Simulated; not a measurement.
# C6H17FO2SiSn: one molecule under many settings

Aim: run C6H17FO2SiSn under a spread of inputs, and see what each costs and gives.

The runs use an electronic-structure code, Gaussian basis; the settings change from run to run.

1 further run of the same task is left out (for a known fault of the program).

### Step 1. The geometry

The structure was relaxed beforehand with PBE0-D4 in a triple-zeta def2 set. Sn takes a core potential in def2 sets; no spin-orbit term is included.

SMILES `C[O][Sn]([F])([CH2][Si](C)(C)C)[O]C`, 28 atoms, charge 0, spin multiplicity 1.

Atoms are counted from 1 here; the program's logs count them from 0.

Bond lengths: C1–O2 1.410 Å, C1–H12 1.094 Å, C1–H13 1.096 Å, C1–H14 1.097 Å, O2–Sn3 1.950 Å, Sn3–F4 1.928 Å, Sn3–C5 2.100 Å, Sn3–O10 1.950 Å, C5–Si6 1.892 Å, C5–H15 1.093 Å, C5–H16 1.093 Å, Si6–C7 1.869 Å, Si6–C8 1.869 Å, Si6–C9 1.873 Å, C7–H17 1.093 Å, C7–H18 1.093 Å, C7–H19 1.094 Å, C8–H20 1.094 Å and more. Angles: O2–C1–H12 108.0°, O2–C1–H13 112.5°, O2–C1–H14 111.8°, H12–C1–H13 108.0°, H12–C1–H14 107.9°, H13–C1–H14 108.4°, C1–O2–Sn3 121.8°, O2–Sn3–F4 103.2°, O2–Sn3–C5 112.0°, O2–Sn3–O10 110.4°, F4–Sn3–C5 115.3°, F4–Sn3–O10 102.9°, C5–Sn3–O10 112.3°, Sn3–C5–Si6 113.7°, Sn3–C5–H15 106.0°, Sn3–C5–H16 106.2°, Si6–C5–H15 111.2°, Si6–C5–H16 111.3° and more.

### Step 2. LC-wPBE/def2-SVP

Set apart from the defaults: charge -1, multiplicity 2, relativity set to scalar, the search for lower states set to light.

File in.yaml:

```yaml
crystal:
  periodic: [false, false, false]
  atoms:
    - {symbol: C, position_ang: [-0.633073, -1.360453, -3.335491]}
    - {symbol: O, position_ang: [-0.859911, -0.947596, -2.006660]}
    - {symbol: Sn, position_ang: [0.384806, -1.380405, -0.569973]}
    - {symbol: F, position_ang: [0.804401, -3.233234, -0.896372]}
    - {symbol: C, position_ang: [-0.421502, -0.962627, 1.323167]}
    - {symbol: Si, position_ang: [-0.740951, 0.877682, 1.623311]}
    - {symbol: C, position_ang: [-1.943062, 1.491859, 0.330178]}
    - {symbol: C, position_ang: [0.886262, 1.790530, 1.516219]}
    - {symbol: C, position_ang: [-1.479156, 1.058191, 3.334725]}
    - {symbol: O, position_ang: [2.095178, -0.489544, -0.859719]}
    - {symbol: C, position_ang: [2.950734, -0.848991, -1.921384]}
    - {symbol: H, position_ang: [-1.563028, -1.226584, -3.895230]}
    - {symbol: H, position_ang: [-0.344798, -2.415582, -3.403395]}
    - {symbol: H, position_ang: [0.143617, -0.757298, -3.821740]}
    - {symbol: H, position_ang: [-1.346500, -1.541480, 1.391853]}
    - {symbol: H, position_ang: [0.285557, -1.366972, 2.052465]}
    - {symbol: H, position_ang: [-2.123474, 2.563403, 0.451781]}
    - {symbol: H, position_ang: [-2.905462, 0.979859, 0.415127]}
    - {symbol: H, position_ang: [-1.573707, 1.323206, -0.685155]}
    - {symbol: H, position_ang: [1.382359, 1.625492, 0.555754]}
    - {symbol: H, position_ang: [1.573119, 1.459759, 2.300156]}
    - {symbol: H, position_ang: [0.732531, 2.865946, 1.640282]}
    - {symbol: H, position_ang: [-1.682446, 2.109290, 3.558038]}
    - {symbol: H, position_ang: [-2.421580, 0.511099, 3.420679]}
    - {symbol: H, position_ang: [-0.798860, 0.680248, 4.102344]}
    - {symbol: H, position_ang: [3.068762, -1.934310, -2.015573]}
    - {symbol: H, position_ang: [3.935572, -0.416287, -1.724053]}
    - {symbol: H, position_ang: [2.594623, -0.455180, -2.881344]}
basis:
  gaussian: {orbitals: def2-SVP}
total_charge: -1
magnetization: {spin_polarized: true, initial_magnetization: 1}
hamiltonian: {xc: {name: LC-wPBE}, pseudopotentials: {relativity: scalar}}
scf: {lower_state_search: light}
output: {forces: true}
```

Command:

```console
$ dft run in.yaml --threads 11 --pin off --events-out ev --progress --plain --max-ram 166912MiB --backend cpu
```

The log of the run, shortened:

```text
Functional definition: LC-wPBE
  name "LC-wPBE"
  cite "Vydrov & Scuseria, J. Chem. Phys. 125, 234109 (2006) doi:10.1063/1.2409292"
  cite "Heyd & Scuseria, J. Chem. Phys. 120, 7274 (2004) doi:10.1063/1.1668634"
  cite "Ernzerhof & Perdew, J. Chem. Phys. 109, 3313 (1998) doi:10.1063/1.476928"
  cite "Perdew, Burke & Ernzerhof, Phys. Rev. Lett. 77, 3865 (1996) doi:10.1103/PhysRevLett.77.3865"
  parent pbe
[...]
2855 factors; their error is unknown
913 factors; integrals over basis functions are off by at most 1.6e-5 eV
[...]
mean field -27020.78417192 eV, -992.9955029728 hartree, gradient 3.7e-5 eV, S^2 0.755818; 2 other end points of the search recorded, 0 dependent functions left out
[...]
reference -27020.78417193 eV, -992.9955029732 hartree; 58, 57 occupied and 197, 198 virtual orbitals, 2855 factors
Total energy: -27020.78417193 eV, -992.9955029732 hartree
Relativity: scalar
Atom 0 at    -0.633073    -1.360453    -3.335491 Å, force    -0.412622     0.526193     1.219464 eV/Å
Atom 1 at    -0.859911    -0.947596    -2.006660 Å, force    -1.661957     0.683881    -2.467275 eV/Å
Atom 2 at     0.384806    -1.380405    -0.569973 Å, force    -0.028309    -0.901788     0.401609 eV/Å
Atom 3 at     0.804401    -3.233234    -0.896372 Å, force     0.603124    -2.659335    -0.459711 eV/Å
Atom 4 at    -0.421502    -0.962627     1.323167 Å, force    -0.967472     1.714343     1.905411 eV/Å
[...]
Atom 12 at    -0.344798    -2.415582    -3.403395 Å, force     0.170449    -0.342252    -0.026709 eV/Å
Atom 13 at     0.143617    -0.757298    -3.821740 Å, force     0.252756     0.116571    -0.284438 eV/Å
Atom 14 at    -1.346500    -1.541480     1.391853 Å, force    -0.293591    -0.177222    -0.024544 eV/Å
Atom 15 at     0.285557    -1.366972     2.052465 Å, force     0.256624    -0.118667     0.188174 eV/Å
Atom 16 at    -2.123474     2.563403     0.451781 Å, force    -0.107803     0.318802     0.009540 eV/Å
Atom 17 at    -2.905462     0.979859     0.415127 Å, force    -0.176441    -0.150495     0.025991 eV/Å
Atom 18 at    -1.573707     1.323206    -0.685155 Å, force     0.139954    -0.187254    -0.171664 eV/Å
Atom 19 at     1.382359     1.625492     0.555754 Å, force     0.056334    -0.202943    -0.219608 eV/Å
Atom 20 at     1.573119     1.459759     2.300156 Å, force     0.128347    -0.114988     0.158366 eV/Å
Atom 21 at     0.732531     2.865946     1.640282 Å, force     0.010803     0.331945     0.056458 eV/Å
Atom 22 at    -1.682446     2.109290     3.558038 Å, force    -0.125305     0.335904     0.213590 eV/Å
Atom 23 at    -2.421580     0.511099     3.420679 Å, force    -0.178090    -0.155856    -0.039637 eV/Å
Atom 24 at    -0.798860     0.680248     4.102344 Å, force     0.177130    -0.118764     0.108923 eV/Å
Atom 25 at     3.068762    -1.934310    -2.015573 Å, force    -0.017094    -0.372082    -0.080904 eV/Å
Atom 26 at     3.935572    -0.416287    -1.724053 Å, force     0.447790     0.092413    -0.112766 eV/Å
Atom 27 at     2.594623    -0.455180    -2.881344 Å, force    -0.007984     0.062447    -0.394515 eV/Å
Dipole moment:    -0.199058     0.649669     0.308307 e Å
```

It took 7 s on 11 threads of AMD EPYC 7R13, shared host.

Largest force 3.060 eV/Å, ⟨S²⟩ 0.756.

### Step 3. B2PLYP/def2-TZVPP

Set apart from the defaults: high accuracy.

Edit in.yaml of step 2 so:

```diff
@@ -32,7 +32,4 @@
 basis:
-  gaussian: {orbitals: def2-SVP}
-total_charge: -1
-magnetization: {spin_polarized: true, initial_magnetization: 1}
-hamiltonian: {xc: {name: LC-wPBE}, pseudopotentials: {relativity: scalar}}
-scf: {lower_state_search: light}
-output: {forces: true}
+  gaussian: {orbitals: def2-TZVPP}
+hamiltonian: {xc: {name: B2PLYP}}
+accuracy: high
```

Command:

```console
$ dft run in.yaml --threads 11 --pin off --events-out ev --progress --plain --max-ram 166912MiB --backend cuda --devices 0, --max-vram 75GiB
```

The log of the run, shortened:

```text
Functional definition: B2PLYP
  name "B2PLYP"
  cite "Grimme, J. Chem. Phys. 124, 034108 (2006) doi:10.1063/1.2148954"
  cite "Becke, Phys. Rev. A 38, 3098 (1988) doi:10.1103/PhysRevA.38.3098"
  cite "Lee, Yang & Parr, Phys. Rev. B 37, 785 (1988) doi:10.1103/PhysRevB.37.785"
[...]
11275 factors; integrals over basis functions are off by at most 2.4e-7 eV
[...]
mean field -26989.19934204 eV, -991.8347818837 hartree, gradient 5.6e-8 eV, S^2 0.000000; 0 other end points of the search recorded, 0 dependent functions left out
18 core orbitals not correlated: weight in the atoms' cores, before any rotation towards them, 1.000 or more for the frozen orbitals, at most 0.000 for the correlated occupied ones
reference -26989.19938824 eV, -991.8347835815 hartree; 39, 39 occupied and 552, 552 virtual orbitals, 11275 factors
second order -73.50913491 eV of doubles, -0.00000000 eV of singles
Total energy: -27009.04685467 eV, -992.5641645196 hartree
```

It took 11 s on 1 × H100 with 11 threads of AMD EPYC 7R13, shared host; peak host memory 12 GiB.

### Step 4. B97M-V/def2-SVP

This run has relativity set to scalar.

Edit in.yaml of step 3 so:

```diff
@@ -32,4 +32,4 @@
 basis:
-  gaussian: {orbitals: def2-TZVPP}
-hamiltonian: {xc: {name: B2PLYP}}
-accuracy: high
+  gaussian: {orbitals: def2-SVP}
+hamiltonian: {xc: {name: B97M-V}, pseudopotentials: {relativity: scalar}}
+output: {forces: true}
```

Command:

```console
$ dft run in.yaml --threads 11 --pin off --events-out ev --progress --plain --max-ram 166912MiB --backend cpu
```

The log of the run, shortened:

```text
Functional definition: B97M-V
  name "B97M-V"
  cite "Mardirossian & Head-Gordon, J. Chem. Phys. 142, 074111 (2015) doi:10.1063/1.4907719"
  cite "Becke, J. Chem. Phys. 107, 8554 (1997) doi:10.1063/1.475007"
  cite "Vydrov & Van Voorhis, J. Chem. Phys. 133, 244103 (2010) doi:10.1063/1.3521275"
  # Of w^i u^j: cxij and so on, Table III.
[...]
  gx(w, u) = cx00 + cx01*u + cx02*u^2 + (cx10 + cx11*u)*w
  gss(w, u) = css00 + css02*u^2 + css10*w + (css32*w^3 + css42*w^4)*u^2
  gos(w, u) = cos00 + cos01*u + cos03*u^3 + cos10*w + cos32*w^3*u^2
[...]
      + integral(e_c_pw_mod_opposite_spin*gos(b97_w_opposite, b97_u_opposite)) + vv10(b, c)
2855 factors; their error is unknown
[...]
mean field -27026.60495277 eV, -993.2094127237 hartree, gradient 2.0e-5 eV, S^2 0.000000; 0 other end points of the search recorded, 0 dependent functions left out
[...]
Atom 18 at    -1.573707     1.323206    -0.685155 Å, force     0.035607    -0.042626    -0.145256 eV/Å
Atom 19 at     1.382359     1.625492     0.555754 Å, force     0.082375    -0.037019    -0.125695 eV/Å
Atom 20 at     1.573119     1.459759     2.300156 Å, force     0.100658    -0.027486     0.089086 eV/Å
Atom 21 at     0.732531     2.865946     1.640282 Å, force     0.008647     0.136284     0.015500 eV/Å
Atom 22 at    -1.682446     2.109290     3.558038 Å, force    -0.034839     0.122139     0.052769 eV/Å
Atom 23 at    -2.421580     0.511099     3.420679 Å, force    -0.119096    -0.059448     0.032557 eV/Å
Atom 24 at    -0.798860     0.680248     4.102344 Å, force     0.068580    -0.039560     0.111350 eV/Å
Atom 25 at     3.068762    -1.934310    -2.015573 Å, force     0.027305    -0.151539    -0.042409 eV/Å
Atom 26 at     3.935572    -0.416287    -1.724053 Å, force     0.138882     0.038532    -0.025579 eV/Å
Atom 27 at     2.594623    -0.455180    -2.881344 Å, force    -0.005467     0.040180    -0.179645 eV/Å
Dipole moment:    -0.116702     0.284597     0.207515 e Å
```

Run time: 7.5 s. Hardware: 11 threads of AMD EPYC 7R13, shared host.

Largest force 0.712 eV/Å, dipole 1.78 D.

### Step 5. PBE0-DH/def2-TZVPD

Set apart from the defaults: atoms shaken by 0.08 Å, a point charge of -1.00 e beside it, the search for lower states set to off.

File in.yaml:

```yaml
crystal:
  periodic: [false, false, false]
  atoms:
    - {symbol: C, position_ang: [-0.537654, -1.232551, -3.419631]}
    - {symbol: O, position_ang: [-0.843836, -0.965164, -2.105506]}
    - {symbol: Sn, position_ang: [0.520349, -1.390450, -0.482773]}
    - {symbol: F, position_ang: [0.924041, -3.280126, -0.896213]}
    - {symbol: C, position_ang: [-0.510443, -0.949036, 1.320740]}
    - {symbol: Si, position_ang: [-0.718408, 0.832417, 1.668023]}
    - {symbol: C, position_ang: [-1.946148, 1.371881, 0.471447]}
    - {symbol: C, position_ang: [0.886687, 1.811600, 1.555818]}
    - {symbol: C, position_ang: [-1.394860, 1.196134, 3.366140]}
    - {symbol: O, position_ang: [2.129430, -0.440021, -0.995026]}
    - {symbol: C, position_ang: [3.048061, -0.906659, -1.827642]}
    - {symbol: H, position_ang: [-1.646062, -1.122328, -3.915694]}
    - {symbol: H, position_ang: [-0.331337, -2.378640, -3.425008]}
    - {symbol: H, position_ang: [0.142693, -0.736852, -3.781103]}
    - {symbol: H, position_ang: [-1.421750, -1.404346, 1.471190]}
    - {symbol: H, position_ang: [0.322377, -1.435433, 2.146980]}
    - {symbol: H, position_ang: [-2.223635, 2.552261, 0.544532]}
    - {symbol: H, position_ang: [-2.908393, 0.964424, 0.587207]}
    - {symbol: H, position_ang: [-1.607866, 1.132702, -0.683341]}
    - {symbol: H, position_ang: [1.432488, 1.683972, 0.536687]}
    - {symbol: H, position_ang: [1.633325, 1.569208, 2.404564]}
    - {symbol: H, position_ang: [0.787178, 2.821566, 1.569906]}
    - {symbol: H, position_ang: [-1.674840, 2.114489, 3.522247]}
    - {symbol: H, position_ang: [-2.541631, 0.615876, 3.453438]}
    - {symbol: H, position_ang: [-0.799880, 0.584360, 4.075802]}
    - {symbol: H, position_ang: [3.206954, -1.803877, -1.928257]}
    - {symbol: H, position_ang: [3.893795, -0.443291, -1.635355]}
    - {symbol: H, position_ang: [2.597502, -0.461451, -2.979233]}
basis:
  gaussian: {orbitals: def2-TZVPD, point_charges: [{charge: -1.00, position_ang: [6.564, -0.275, -0.768]}]}
hamiltonian: {xc: {name: PBE0-DH}}
scf: {lower_state_search: off}
```

Command:

```console
$ dft run in.yaml --threads 11 --pin off --events-out ev --progress --plain --max-ram 166912MiB --backend cuda --devices 0, --max-vram 75GiB
```

The log of the run, shortened:

```text
Functional definition: PBE0-DH
  name "PBE0-DH"
  cite "Brémond & Adamo, J. Chem. Phys. 135, 024106 (2011) doi:10.1063/1.3604569"
  cite "Perdew, Burke & Ernzerhof, Phys. Rev. Lett. 77, 3865 (1996) doi:10.1103/PhysRevLett.77.3865"
[...]
4209 factors; integrals over basis functions are off by at most 1.1e-3 eV
[...]
mean field -26993.04620205 eV, -991.9761513815 hartree, gradient 6.9e-6 eV, S^2 0.000000; 0 other end points of the search recorded, 0 dependent functions left out
18 core orbitals not correlated: weight in the atoms' cores, before any rotation towards them, 1.000 or more for the frozen orbitals, at most 0.000 for the correlated occupied ones
reference -26993.04624598 eV, -991.9761529959 hartree; 39, 39 occupied and 537, 537 virtual orbitals, 4209 factors
second order -74.05975609 eV of doubles, -0.00000000 eV of singles
Total energy: -27002.30371549 eV, -992.3163587254 hartree
Checks for a lower state left out: stability, starts, cluster_reference, orbital_swaps, neighbouring_geometries, increment
```

Wall time 3.7 s (1 × H100 with 11 threads of AMD EPYC 7R13, shared host); peak host memory 5 GiB.

### Step 6. RPBE/def2-SVPD

Set apart from the defaults: a grid of angular degree 47, relativity set to scalar.

File in.yaml:

```yaml
crystal:
  periodic: [false, false, false]
  atoms:
    - {symbol: C, position_ang: [-0.633073, -1.360453, -3.335491]}
    - {symbol: O, position_ang: [-0.859911, -0.947596, -2.006660]}
    - {symbol: Sn, position_ang: [0.384806, -1.380405, -0.569973]}
    - {symbol: F, position_ang: [0.804401, -3.233234, -0.896372]}
    - {symbol: C, position_ang: [-0.421502, -0.962627, 1.323167]}
    - {symbol: Si, position_ang: [-0.740951, 0.877682, 1.623311]}
    - {symbol: C, position_ang: [-1.943062, 1.491859, 0.330178]}
    - {symbol: C, position_ang: [0.886262, 1.790530, 1.516219]}
    - {symbol: C, position_ang: [-1.479156, 1.058191, 3.334725]}
    - {symbol: O, position_ang: [2.095178, -0.489544, -0.859719]}
    - {symbol: C, position_ang: [2.950734, -0.848991, -1.921384]}
    - {symbol: H, position_ang: [-1.563028, -1.226584, -3.895230]}
    - {symbol: H, position_ang: [-0.344798, -2.415582, -3.403395]}
    - {symbol: H, position_ang: [0.143617, -0.757298, -3.821740]}
    - {symbol: H, position_ang: [-1.346500, -1.541480, 1.391853]}
    - {symbol: H, position_ang: [0.285557, -1.366972, 2.052465]}
    - {symbol: H, position_ang: [-2.123474, 2.563403, 0.451781]}
    - {symbol: H, position_ang: [-2.905462, 0.979859, 0.415127]}
    - {symbol: H, position_ang: [-1.573707, 1.323206, -0.685155]}
    - {symbol: H, position_ang: [1.382359, 1.625492, 0.555754]}
    - {symbol: H, position_ang: [1.573119, 1.459759, 2.300156]}
    - {symbol: H, position_ang: [0.732531, 2.865946, 1.640282]}
    - {symbol: H, position_ang: [-1.682446, 2.109290, 3.558038]}
    - {symbol: H, position_ang: [-2.421580, 0.511099, 3.420679]}
    - {symbol: H, position_ang: [-0.798860, 0.680248, 4.102344]}
    - {symbol: H, position_ang: [3.068762, -1.934310, -2.015573]}
    - {symbol: H, position_ang: [3.935572, -0.416287, -1.724053]}
    - {symbol: H, position_ang: [2.594623, -0.455180, -2.881344]}
basis:
  gaussian: {orbitals: def2-SVPD, final_grid: {core_spheres: 20, valence_spheres: 16, degree: 47}}
hamiltonian: {xc: {name: RPBE}, pseudopotentials: {relativity: scalar}}
output: {forces: true}
```

Launched as before.

The log of the run, shortened:

```text
Functional definition: RPBE
  name "RPBE"
  cite "Hammer, Hansen & Nørskov, Phys. Rev. B 59, 7413 (1999) doi:10.1103/PhysRevB.59.7413"
  cite "Perdew, Burke & Ernzerhof, Phys. Rev. Lett. 77, 3865 (1996) doi:10.1103/PhysRevLett.77.3865"
[...]
3238 factors; their error is unknown
[...]
mean field -27032.69478754 eV, -993.4332100236 hartree, gradient 5.1e-5 eV, S^2 0.000000; 0 other end points of the search recorded, 0 dependent functions left out
[...]
reference -27032.69486376 eV, -993.4332128244 hartree; 57, 57 occupied and 324, 324 virtual orbitals, 3238 factors
Total energy: -27032.69486376 eV, -993.4332128244 hartree
Relativity: scalar
Atom 0 at    -0.633073    -1.360453    -3.335491 Å, force     0.018724    -0.048997    -0.163349 eV/Å
Atom 1 at    -0.859911    -0.947596    -2.006660 Å, force    -1.046140     0.515988    -0.376882 eV/Å
[...]
Atom 18 at    -1.573707     1.323206    -0.685155 Å, force     0.128435    -0.037750    -0.442547 eV/Å
Atom 19 at     1.382359     1.625492     0.555754 Å, force     0.229764    -0.027271    -0.391724 eV/Å
Atom 20 at     1.573119     1.459759     2.300156 Å, force     0.339547    -0.131888     0.359872 eV/Å
Atom 21 at     0.732531     2.865946     1.640282 Å, force    -0.041623     0.501003     0.052485 eV/Å
Atom 22 at    -1.682446     2.109290     3.558038 Å, force    -0.101118     0.482134     0.122283 eV/Å
Atom 23 at    -2.421580     0.511099     3.420679 Å, force    -0.444603    -0.247407     0.066807 eV/Å
Atom 24 at    -0.798860     0.680248     4.102344 Å, force     0.300218    -0.170080     0.379680 eV/Å
Atom 25 at     3.068762    -1.934310    -2.015573 Å, force     0.090854    -0.512345    -0.072659 eV/Å
Atom 26 at     3.935572    -0.416287    -1.724053 Å, force     0.492990     0.210716     0.082192 eV/Å
Atom 27 at     2.594623    -0.455180    -2.881344 Å, force    -0.133722     0.184195    -0.475931 eV/Å
Dipole moment:    -0.144414     0.338656     0.257550 e Å
```

Run time: 2.4 s. Hardware: 1 × H100 with 11 threads of AMD EPYC 7R13, shared host.

Largest force 1.664 eV/Å, dipole 2.16 D.

(Continued in part 2 of 2.)
